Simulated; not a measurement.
# Molecular dynamics of Na4Ca2SnP4

The input (input.yaml):

```yaml
accuracy: low
crystal:
  lattice:
    - [4.772049, -8.273145, 0.0]
    - [4.772049, 8.273145, 0.0]
    - [-0.297646, 0.0, 7.197029]
  atoms:
    - { symbol: Na, position: [0.56735667, 0.04223879, 0.40739527] }
    - { symbol: Na, position: [0.04938196, 0.52944726, 0.93013279] }
    - { symbol: Na, position: [0.16528698, 0.27955922, 0.20282171] }
    - { symbol: Na, position: [0.75307488, 0.87357878, 0.24024277] }
    - { symbol: Na, position: [0.17552928, 0.88574344, 0.25433967] }
    - { symbol: Na, position: [0.84244498, 0.70123493, 0.75249035] }
    - { symbol: Na, position: [0.26765992, 0.12401213, 0.65897067] }
    - { symbol: Na, position: [0.8823649, 0.10818385, 0.74718637] }
    - { symbol: Ca, position: [0.94335196, 0.50154845, 0.41938246] }
    - { symbol: Ca, position: [0.53831309, 0.49263601, 0.39372715] }
    - { symbol: Ca, position: [0.47786567, 0.94515222, 0.89249319] }
    - { symbol: Ca, position: [0.46213909, 0.53887174, 0.91042979] }
    - { symbol: Sn, position: [0.31845255, 0.66061591, 0.4914291] }
    - { symbol: Sn, position: [0.67361319, 0.33420709, 0.96965269] }
    - { symbol: P, position: [0.78492147, 0.60906626, 0.12933624] }
    - { symbol: P, position: [0.3852951, 0.18637761, 0.03855389] }
    - { symbol: P, position: [0.79293491, 0.18932303, 0.10499485] }
    - { symbol: P, position: [0.20971789, 0.38015966, 0.56718784] }
    - { symbol: P, position: [0.60490388, 0.82539394, 0.63830536] }
    - { symbol: P, position: [0.16190085, 0.79289921, 0.61363312] }
    - { symbol: P, position: [0.35217203, 0.67877308, 0.12381659] }
    - { symbol: P, position: [0.66659836, 0.33081728, 0.63191864] }
basis:
  ecutwfc: 420.0
kpoints:
  mp_grid: { grid: [1, 1, 1] }
hamiltonian:
  xc: pbe
  dispersion: d3bj
scf:
  occupations: { method: fermi_dirac, width: 0.05 }
  lower_state_search: "off"
md:
  timestep: 3.0
  n_steps: 160
  ensemble: nvt_nose_hoover
  temperature: 1440.0
  initial_velocities: maxwell_boltzmann
  seed: 132543
  nose_hoover: { tau: 200.0, chain_length: 3 }
```

Run as:

```bash
$ dft run input.yaml --threads 1 --pin off --max-ram 3072MiB --backend cpu --events-out ev --progress --plain --runs-dir out
```

It goes on from the last frame of an earlier run, with new velocities.

Output, in part (step lines):

```
md step     0: t =     0.00 fs  T =  1440.0 K  F+E_penalty+E_count = -37268.99519911 eV  E_kin = 3.908822 eV  conserved = -37265.08637675 eV  (10 SCF iters)
md step     1: t =     3.00 fs  T =  1442.9 K  F+E_penalty+E_count = -37269.00328763 eV  E_kin = 3.916745 eV  conserved = -37265.08654181 eV  (8 SCF iters)
md step     2: t =     6.00 fs  T =  1428.1 K  F+E_penalty+E_count = -37268.96314209 eV  E_kin = 3.876591 eV  conserved = -37265.08654891 eV  (8 SCF iters)
md step     3: t =     9.00 fs  T =  1395.2 K  F+E_penalty+E_count = -37268.87364416 eV  E_kin = 3.787280 eV  conserved = -37265.08637746 eV  (8 SCF iters)
md step     4: t =    12.00 fs  T =  1345.0 K  F+E_penalty+E_count = -37268.73687099 eV  E_kin = 3.650920 eV  conserved = -37265.08603391 eV  (9 SCF iters)
md step     5: t =    15.00 fs  T =  1279.3 K  F+E_penalty+E_count = -37268.55803051 eV  E_kin = 3.472744 eV  conserved = -37265.08554371 eV  (5 SCF iters)
md step     6: t =    18.00 fs  T =  1201.2 K  F+E_penalty+E_count = -37268.34506070 eV  E_kin = 3.260716 eV  conserved = -37265.08493622 eV  (4 SCF iters)
md step     7: t =    21.00 fs  T =  1114.4 K  F+E_penalty+E_count = -37268.10813808 eV  E_kin = 3.025050 eV  conserved = -37265.08422692 eV  (4 SCF iters)
[... lines left out ...]
md step   160: t =   480.00 fs  T =  1499.7 K  F+E_penalty+E_count = -37267.00236744 eV  E_kin = 4.070760 eV  conserved = -37265.07737115 eV  (9 SCF iters)
```

The steps, from the saved trajectory:

| time (fs) | T (K) | potential energy less start (eV) | conserved less start (meV/atom) |
| --- | --- | --- | --- |
| 0.0 | 1440 | 0.000 | 0.00 |
| 15.0 | 1279 | 0.437 | 0.04 |
| 30.0 | 850 | 1.612 | 0.22 |
| 45.0 | 719 | 1.980 | 0.30 |
| 60.0 | 1032 | 1.150 | -0.01 |
| 75.0 | 1043 | 1.168 | 0.05 |
| 90.0 | 916 | 1.564 | 0.30 |
| 105.0 | 1192 | 0.877 | 0.09 |
| 120.0 | 1417 | 0.354 | -0.03 |
| 135.0 | 1247 | 0.918 | 0.17 |
| 150.0 | 1082 | 1.457 | 0.30 |
| 165.0 | 1277 | 1.020 | 0.15 |
| 180.0 | 1424 | 0.742 | 0.10 |
| 195.0 | 1357 | 1.046 | 0.22 |
| 210.0 | 1328 | 1.241 | 0.14 |
| 225.0 | 1144 | 1.848 | 0.21 |
| 240.0 | 938 | 2.500 | 0.35 |
| 255.0 | 1007 | 2.399 | 0.26 |
| 270.0 | 1150 | 2.112 | 0.23 |
| 285.0 | 1200 | 2.081 | 0.19 |
| 300.0 | 1153 | 2.308 | 0.35 |
| 315.0 | 1313 | 1.968 | 0.21 |
| 330.0 | 1391 | 1.851 | 0.20 |
| 345.0 | 1387 | 1.943 | 0.18 |
| 360.0 | 1293 | 2.270 | 0.35 |
| 375.0 | 1383 | 2.086 | 0.33 |
| 390.0 | 1651 | 1.417 | 0.18 |
| 405.0 | 1650 | 1.471 | 0.17 |
| 420.0 | 1407 | 2.173 | 0.42 |
| 435.0 | 1573 | 1.746 | 0.25 |
| 450.0 | 1810 | 1.128 | 0.19 |
| 465.0 | 1694 | 1.460 | 0.26 |
| 480.0 | 1500 | 1.993 | 0.41 |

All steps were run. The conserved energy stayed within 0.48 meV per atom of its start (net change 0.41 meV per atom), so the integration is sound. A run of 0.48 ps of so small a system gives no equilibrium averages. Limits of this set-up: coarse k mesh, low accuracy level.

Mean squared displacements from the first frame to the last, about the centre of mass: Na 0.78 Å², Ca 0.27 Å², Sn 0.04 Å², P 0.24 Å².

Last frame:

```xyz
22
Lattice="4.7720 -8.2731 0.0000 4.7720 8.2731 0.0000 -0.2976 0.0000 7.1970" Properties=species:S:1:pos:R:3
Na 2.376 -4.401 2.877
Na 2.666 4.365 6.044
Na 2.446 1.352 -0.209
Na 7.977 1.148 2.224
Na 4.698 6.015 1.321
Na 7.114 -0.886 4.472
Na 1.707 -1.494 5.027
Na 4.614 -5.862 4.991
Ca 6.593 -3.905 2.808
Ca 4.286 -0.578 3.057
Ca 6.765 3.653 6.566
Ca 4.882 0.286 6.977
Sn 4.428 2.728 3.578
Sn 4.644 -2.808 7.208
P 6.671 -1.316 1.431
P 2.601 -1.376 0.951
P 4.609 -5.304 0.612
P 2.349 1.422 4.064
P 6.548 1.461 4.516
P 4.656 5.567 4.034
P 4.629 2.961 0.751
P 4.845 -2.581 4.894
```

The run took 19 min on 1 thread of Arm Neoverse N1 (shared host), peak memory 0.68 GiB.
